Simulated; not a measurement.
**MnI2: properties at the relaxed cell**

This session takes MnI2 and sets out to relax it again with other functionals.

The COD entry's cell or inner coordinates are ideal or old and differ from later refinements, so a difference from it is no clean test against experiment.

Computed with an electronic-structure code (DFT PBE+D3(BJ), scalar-relativistic, plane waves, PAW, unless a step's input says otherwise).

1 further run of the same task is left out (it didn't finish).

**1. The structure to begin with**

Symmetry: P-3m1, No. 164, trigonal system. Conventional cell: a = 4.074 Å, b = 4.074 Å, c = 6.729 Å, α = 90.00°, β = 90.00°, γ = 120.00°. Around Mn (site symmetry -3m) lie 6 I at 2.88 Å. I (site symmetry 3m) is surrounded by 3 Mn at 2.88 Å.

As a file:

```cif
data_structure
_symmetry_space_group_name_H-M 'P 1'
_symmetry_Int_Tables_number 1
_cell_length_a 4.0740
_cell_length_b 4.0740
_cell_length_c 6.7287
_cell_angle_alpha 90.000
_cell_angle_beta 90.000
_cell_angle_gamma 120.000
_cell_volume 96.72
loop_
_atom_site_label
_atom_site_type_symbol
_atom_site_fract_x
_atom_site_fract_y
_atom_site_fract_z
_atom_site_occupancy
Mn1 Mn 0.00000 0.00000 0.00000 1
I1 I 0.33333 0.66667 0.24640 1
I2 I 0.66667 0.33333 0.75360 1
```

It is the result of an earlier relaxation at this level (volume 32.24 Å³/atom; gap on the mesh: 0.94 eV, site moments up to 4.4 μB).

**2. Relaxing with LDA**

File input.yaml:

```yaml
crystal:
  lattice:
    - [4.0739893985, 0.0, 0.0]
    - [-2.0369946992, 3.5281783138, 0.0]
    - [0.0, 0.0, 6.728726259]
  atoms:
    - { symbol: Mn, position: [0.0, 0.0, 0.0], spin: 4.87 }
    - { symbol: I, position: [0.3333333333, 0.6666666667, 0.2463964513], spin: 0.12 }
    - { symbol: I, position: [0.6666666667, 0.3333333333, 0.7536035487], spin: 0.12 }
basis:
  ecutwfc: 420
kpoints:
  mp_grid: { grid: [9, 9, 4] }
hamiltonian:
  xc: lda
scf:
  occupations: { method: gaussian, width: 0.02 }
output:
  forces: true
  stress: true
  eigenvalues: true
  populations: true
magnetization:
  spin_polarized: true
relax:
  adjacent_minimum: "off"
  f_tol: 0.005
  max_steps: 50
  cell: { stress_tol: 0.05 }
```

Started as:

```console
> dft run input.yaml --threads 1 --pin off --max-ram 2560MiB --backend cpu --events-out ev --progress --plain --runs-dir out
```

The program printed:

```text
Warning: RAYON_NUM_THREADS=1 ignored (pool sized by the plan → 1); use --threads N
Engine: dft, aarch64-unknown-linux-gnu
Pseudopotentials: kind: paw
Pseudopotential: Mn, paw, valence charge 15, recommended cutoff 420 eV (normal), Mn.paw
Pseudopotential: I, paw, valence charge 17, recommended cutoff 420 eV (normal), I.paw
Functional definition: SPW92
  exchange = slater_x
  correlation = pw_c
Crystal: 3 atoms, lattice volume = 96.717 Å³
Basis set: ecut = 420 eV, 1883 PW (Γ)
Bands: 33, of which v1, the nominal top of the filled ones, is band 25 counted from 1 (24 counted from 0)
Symmetry: 12 space group operations
Space group: P-3m1 (ITA 164), of the structure as read, at distance tolerance 4.6e-5 Å
Magnetic group: BNS 164.85 (UNI 1315), of the structure as read, at distance tolerance 4.6e-5 Å
k-points: 43 of 324
Non-local potential: Mn, projectors of the file, l = 0: 3, l = 1: 2, l = 2: 3, l = 3: 1
Non-local potential: I, projectors of the file, l = 0: 2, l = 1: 2, l = 2: 2, l = 3: 2
PAW form: soft (Blöchl's): semilocal exchange-correlation on the pseudo side does not see the compensation charge
PAW frozen core: Mn, regenerated for the run's functional, and the local potential with it (the file was generated under x = pbe(κ = 0.804, μ = 0.2195149727645171), c = pbe(β = 0.06672455060314922))
PAW frozen core: I, regenerated for the run's functional, and the local potential with it (the file was generated under x = pbe(κ = 0.804, μ = 0.2195149727645171), c = pbe(β = 0.06672455060314922))
PAW one-centre angular grid: Mn, 590 points (default); XC on 64 Gauss nodes
PAW one-centre angular grid: I, 590 points (default); XC on 64 Gauss nodes
Initial density: superposition of atomic densities (chi_scale 0.1, normalization cell, long waves kept (reshape's long-wave potential 0.12 eV rms))
Starting moments: Σ|m| = 5.11 μB on 3 of 3 sites
Initial wavefunctions: pseudopotential atomic-orbital guess
Functional: x = slater, c = lda
SCF iter   1: F=—  HF=-18554.584350 eV  |F-HF|=—  |Δ(HF+E_count)|=         —  Δρ=4.48e-2 (↑3.71e-2 ↓4.48e-2)  dr2=1.08e1  dr2_m=4.67e-2  M=4.945 μB ∫|m|=4.945 μB  β_m=0.30  ethr=3.10e-3  ⟨swp⟩=8.7  Hψ=13405  notcnv=0
Mixer restart at iter 1: flushing history
preconditioner: auto → Kerker (q_TF=auto, 2.436 Å⁻¹)  [metal: Δε(μ)=0.012 eV  Ē_g=9.272 eV  σ=0.020 eV  W_gap=0.33  n_scr=22 (ndim 8)  ℏωp=17.3 eV  f_vac=0.069  D(μ)=2.04/eV (n_scr^D=10)]
spin=Collinear: Kerker preconditioning applied to the charge; magnetization (m = ρ↑ − ρ↓) channel mixes plain (no charge-response kernel on spin).
SCF iter   2: F=—  HF=-18554.142448 eV  |F-HF|=—  |Δ(HF+E_count)|=   4.42e-1  Δρ=2.50e-2 (↑1.55e-2 ↓2.50e-2)  dr2=4.52e0  dr2_m=2.60e-2  M=5.000 μB ∫|m|=5.000 μB  β_m=0.44  ethr=3.10e-3  ⟨swp⟩=3.0  Hψ=6494  notcnv=0  defer=203
preconditioner: auto → Resta (q_TF=auto, 2.436 Å⁻¹)  ε∞=4.5  [insulator: Δε(μ)=0.060 eV  Ē_g=9.228 eV  σ=0.020 eV  W_gap=0.96  n_scr=22 (ndim 8)  ℏωp=17.3 eV  f_vac=0.061  D(μ)=0.07/eV (n_scr^D=0)  ε∞_Penn≈4.5]
spin=Collinear: Resta preconditioning applied to the charge; magnetization (m = ρ↑ − ρ↓) channel mixes plain (no charge-response kernel on spin).
SCF iter   3: F=—  HF=-18553.490793 eV  |F-HF|=—  |Δ(HF+E_count)|=   6.52e-1  Δρ=6.92e-3 (↑6.83e-3 ↓6.92e-3)  dr2=4.76e-1  dr2_m=1.08e-2  M=5.000 μB ∫|m|=5.000 μB  β_m=0.59  ethr=3.10e-3  ⟨swp⟩=3.5  Hψ=5180  notcnv=0  defer=208
SCF iter   4: F=—  HF=-18553.433086 eV  |F-HF|=—  |Δ(HF+E_count)|=   5.77e-2  Δρ=4.45e-3 (↑2.71e-3 ↓4.45e-3)  dr2=4.10e-2  dr2_m=1.29e-3  M=5.000 μB ∫|m|=5.000 μB  β_m=0.71  ethr=9.71e-4  ⟨swp⟩=3.1  Hψ=4589  notcnv=0  defer=212
SCF iter   5: F=—  HF=-18553.495936 eV  |F-HF|=—  |Δ(HF+E_count)|=         —  Δρ=2.75e-3 (↑5.82e-4 ↓2.75e-3)  dr2=1.17e-2  dr2_m=1.75e-3  M=5.000 μB ∫|m|=5.000 μB  β_m=0.71  ethr=8.37e-5  ⟨swp⟩=3.4  Hψ=4791  notcnv=0  defer=212
Mixer restart at iter 5: flushing history
SCF iter   6: F=—  HF=-18553.503166 eV  |F-HF|=—  |Δ(HF+E_count)|=   7.23e-3  Δρ=1.56e-3 (↑1.56e-3 ↓8.42e-4)  dr2=1.47e-3  dr2_m=1.02e-3  M=5.000 μB ∫|m|=5.000 μB  β_m=0.84  ethr=2.38e-5  ⟨swp⟩=3.3  Hψ=5538  notcnv=0  defer=212
SCF iter   7: F=—  HF=-18553.502801 eV  |F-HF|=—  |Δ(HF+E_count)|=   3.65e-4  Δρ=6.26e-4 (↑6.00e-4 ↓6.26e-4)  dr2=1.43e-3  dr2_m=1.20e-5  M=5.000 μB ∫|m|=5.000 μB  β_m=0.79  ethr=3.00e-6  ⟨swp⟩=2.0  Hψ=5645  notcnv=0  defer=212
SCF iter   8: F=—  HF=-18553.502387 eV  |F-HF|=—  |Δ(HF+E_count)|=   4.14e-4  Δρ=2.14e-4 (↑1.22e-4 ↓2.14e-4)  dr2=1.21e-4  dr2_m=3.34e-6  M=5.000 μB ∫|m|=5.000 μB  β_m=0.87  ethr=2.91e-6  ⟨swp⟩=2.0  Hψ=5376  notcnv=0  defer=212
SCF iter   9: F=—  HF=-18553.502455 eV  |F-HF|=—  |Δ(HF+E_count)|=   6.77e-5  Δρ=4.97e-5 (↑3.80e-5 ↓4.97e-5)  dr2=1.34e-5  dr2_m=8.48e-8  M=5.000 μB ∫|m|=5.000 μB  β_m=0.94  ethr=2.48e-7  ⟨swp⟩=1.9  Hψ=3347  notcnv=0  defer=212
SCF iter  10: F=—  HF=-18553.502459 eV  |F-HF|=—  |Δ(HF+E_count)|=   3.86e-6  Δρ=2.78e-5 (↑1.47e-5 ↓2.78e-5)  dr2=2.62e-6  dr2_m=7.17e-8  M=5.000 μB ∫|m|=5.000 μB  β_m=0.92  ethr=2.73e-8  ⟨swp⟩=3.0  Hψ=5035  notcnv=0  defer=212
SCF iter  11: F=—  HF=-18553.502459 eV  |F-HF|=—  |Δ(HF+E_count)|=   3.91e-7  Δρ=5.97e-6 (↑5.58e-6 ↓5.97e-6)  dr2=1.54e-7  dr2_m=6.25e-10  M=5.000 μB ∫|m|=5.000 μB  β_m=0.96  ethr=5.35e-9  ⟨swp⟩=2.6  Hψ=4156  notcnv=0  defer=212
SCF iter  12: F=-18553.502459 eV  HF=-18553.502459 eV  |F-HF|=1.34e-9  |Δ(HF+E_count)|=   3.69e-8  Δρ=8.21e-7 (↑8.21e-7 ↓7.73e-7)  dr2=3.91e-9  dr2_m=3.05e-11  M=5.000 μB ∫|m|=5.000 μB  ethr=2.04e-10  ⟨swp⟩=11.3  Hψ=15048  notcnv=0
SCF 1 converged in 12 iterations: F = -18553.502459 eV  dr2 = 3.91e-9
relax step   1: F+E_penalty+E_count = -18553.50245900 eV  Δ(F+E_penalty+E_count) = +0.000e0 eV  max|allowed force component| = 3.210e-1 eV/Å  Δτ_max = 0.0000 Å  P = -2.109 GPa  Ω = 96.717 Å³  (12 SCF iters, dr2 threshold 1.00e-7 eV, accepted)
[... 17 lines left out ...]
relax step   2: F+E_penalty+E_count = -18553.53308864 eV  Δ(F+E_penalty+E_count) = -3.063e-2 eV  max|allowed force component| = 2.097e-1 eV/Å  Δτ_max = 0.0527 Å  P = +0.442 GPa  Ω = 92.741 Å³  energy of the carried Pulay correction = +8.363e-4 eV  (8 SCF iters, dr2 threshold 3.00e-7 eV, accepted)
[... 13 lines left out ...]
relax step   3: F+E_penalty+E_count = -18553.54042237 eV  Δ(F+E_penalty+E_count) = -7.334e-3 eV  max|allowed force component| = 4.175e-2 eV/Å  Δτ_max = 0.0597 Å  P = +0.083 GPa  Ω = 90.849 Å³  energy of the carried Pulay correction = +1.246e-3 eV  (7 SCF iters, dr2 threshold 3.00e-7 eV, accepted)
[... 13 lines left out ...]
relax step   4: F+E_penalty+E_count = -18553.54106614 eV  Δ(F+E_penalty+E_count) = -6.438e-4 eV  max|allowed force component| = 6.699e-4 eV/Å  Δτ_max = 0.0148 Å  P = -0.025 GPa  Ω = 91.719 Å³  energy of the carried Pulay correction = +1.057e-3 eV  (7 SCF iters, dr2 threshold 1.09e-7 eV, accepted)
[... 12 lines left out ...]
relax step   5: F+E_penalty+E_count = -18553.54112023 eV  Δ(F+E_penalty+E_count) = -5.410e-5 eV  max|allowed force component| = 7.885e-4 eV/Å  Δτ_max = 0.0015 Å  P = +0.001 GPa  Ω = 91.591 Å³  energy of the carried Pulay correction = +1.085e-3 eV  (7 SCF iters, dr2 threshold 7.96e-9 eV, accepted)
[... 14 lines left out ...]
relax step   6: F+E_penalty+E_count = -18553.54002747 eV  Δ(F+E_penalty+E_count) = +1.093e-3 eV  max|allowed force component| = 8.058e-4 eV/Å  Δτ_max = 0.0000 Å  P = +0.001 GPa  Ω = 91.591 Å³  stress off target by 1.76e-2 GPa  SCF on the basis re-selected at this cell (its energy is not comparable with the rows above)  (9 SCF iters)
basis re-selected at this cell: Δ(F+E_penalty+E_count) = +1.093e-3 eV, ΔP = -0.000 GPa vs the last step (what re-selecting the basis moved, of the pressure what is left beyond the Pulay correction that the steps carried, after the strain that the cell walked since its last selection, with what the two solves' SCF thresholds leave and, on support functions, any second-order correction that the steps lacked; it is no measure of the basis error at this ecutwfc). The dense FFT grid was sized anew with the basis: this SCF ran on 27×27×45 points, the steps before it on 30×30×45, so part of this shift can come from that change (see relax.cell in the input reference). This SCF's stress stands 1.76e-2 GPa from its target on what of the cell is left free (relax.cell.stress_tol is 5.00e-2 GPa) and its largest allowed force component is 8.06e-4 eV/Å (relax.f_tol is 5.00e-3 eV/Å): within both
SCF converged after 9 iterations
Magnetization: 5.0000 μB (27.0000 up, 22.0000 down)
Absolute magnetization: 5.0002 μB (∫|ρ↑−ρ↓|, with the PAW one-centre terms)
Spin contamination: 0.0078 ħ² per cell (⟨S²⟩ above its minimum at these occupations)
Per-site moments (μB) at R_I (Å): [(4.32645792201798, 1.1642301208240577), (0.1290926990524926, 1.1642301208240584), (0.12909269905249232, 1.1642301208240577)]
Free energy (F): -18553.540027 eV
Harris-Foulkes:  -18553.540027 eV  (|F-HF|=0.00e0)
Internal energy: -18553.540027 eV  (E = F + TS)
E sigma→0 (E₀):  -18553.540027 eV
Fermi energy:    8.251945 eV
--- Per-component energies (eV) ---
  E_band       = -1051.047451
  E_kinetic    = 680.866975
  E_local      = -6657.225666  (includes V_loc(G=0)·N_el)
  E_nonlocal   = 85.735863
  E_hartree    = 3193.823998
  E_xc         = -364.970757
  E_vxc        = -399.336987  (∫ρ·V_xc dr)
  E_paw        = -10569.416142  (= ΣΔE_a)
  E_vpaw       = -1148.735810  (= ΣTr[D̂ρ^β])
  E_aug_tail   = 0.000161  (compensation charges beyond the density's cutoff)
  E_ewald      = -4924.300843
  E_core_change = 1.946383  (= ΣΔE_core)
  E_smearing   = -0.000000  (= −TS)
  E_closure    = 0.000000  (closes the sum)
  Σ components = -18553.540027   (vs F -18553.540027, Δ=0.00e0)
--- Forces (eV/Å), atoms counted from 1 ---
  atom   1  Mn     0.00000000     0.00000000     0.00000000
  atom   2  I     -0.00000000    -0.00000000     0.00080583
  atom   3  I      0.00000000     0.00000000    -0.00080583
  max |Σ_I F_I| component: 3.47e-18 eV/Å
--- Stress (GPa, compression-positive) ---
        0.010302       0.000000       0.000000
        0.000000       0.010302      -0.000000
        0.000000      -0.000000      -0.017557
  P = ⅓ Tr σ = 0.0010 GPa (0.010 kbar)
--- Band table (eV; the first three rows and the last of 86) ---
  k-point 0 ↑: bands = ["-72.7619", "-41.8788", "-41.8788", "-41.8637", "-36.9778", "-36.9778", "-36.9774", "-36.9774", "-36.9686", "-36.9686", "-36.9672", "-36.9672", "-36.9636", "-36.9630", "-5.8777", "-4.9299", "2.4399", "4.2054", "4.2054", "5.2613", "5.2613", "5.4971", "6.8135", "6.8135", "6.8637", "7.8770", "7.8770", "10.8016", "11.6275", "13.9039", "13.9039", "15.6129", "16.6442"]
[... 3 lines left out ...]
--- Relaxed structure (5 steps of the walk, 5 accepted, 1 SCFs on fresh bases) ---
  F+E_penalty+E_count = -18553.54002747 eV   max|allowed force component| = 8.058e-4 eV/Å   (the final SCF, on the basis selected at the relaxed cell)
  cell:  # Å, volume = 91.5912 Å³
    - [3.999307049425747, -2.8338179167865728e-11, -5.372217587009528e-18]
    - [-1.9996535246883314, 3.4635015023510536, 1.0744435174019064e-17]
    - [-8.872919885332018e-18, 1.5368348053134783e-17, 6.6123134527380465]
  atoms:
    - { symbol: Mn, position: [-7.52893310816636e-35, -4.7905859442939647e-35, -4.636507688359277e-69] }
    - { symbol: I, position: [0.33333333333333337, 0.6666666666666666, 0.24546010157357284] }
    - { symbol: I, position: [0.6666666666666667, 0.3333333333333333, 0.7545398984264274] }
--- Löwdin populations: 3 sites ---
  site symbol       q [e]    m [muB]
     0     Mn     14.1042     4.5004
     1      I     17.3413     0.2262
     2      I     17.3413     0.2262
  spilling = 0.004350 (of n_electrons = 49.000000)
```

It took 82 s on 1 thread of Arm Neoverse V2, shared host; peak memory 0.5 GiB.

Step by step:

```
step  energy from step 1 (eV/cell)  largest force component (eV/Å)  pressure (GPa)  volume (Å³)
   1                        0.0000                          0.3210           -2.11        96.72
   2                       -0.0306                          0.2097            0.44        92.74
   3                       -0.0380                          0.0417            0.08        90.85
   4                       -0.0386                          0.0007           -0.03        91.72
   5                       -0.0387                          0.0008            0.00        91.59
   6                       -0.0376                          0.0008            0.00        91.59
```

Step 1 is the start. Step 6 repeats the geometry before it on a plane-wave basis chosen anew for that cell, so its energy need not be comparable with the rows above.

|  | before | after | change |
| --- | --- | --- | --- |
| a (Å) | 4.074 | 3.999 | -1.8 % |
| b (Å) | 4.074 | 3.999 | -1.8 % |
| c (Å) | 6.729 | 6.612 | -1.7 % |
| volume (Å³/atom) | 32.24 | 30.53 | -5.3 % |
| shortest distance (Å) | 2.878 | 2.822 | -1.9 % |
| space group (0.01 Å) | P-3m1 | P-3m1 | same |

Forces and stress were held to the start's 12 operations: a distortion of lower symmetry was not tested.

Per atom:

```
atom  moment in the atom's sphere (μB)  Löwdin electrons
 Mn1                              4.33             14.10
  I2                              0.13             17.34
  I3                              0.13             17.34
```

The Löwdin counts miss 0.21 of the 49 electrons, which the atomic orbitals do not span, so they are no charges.

[end of part 1 of 2]
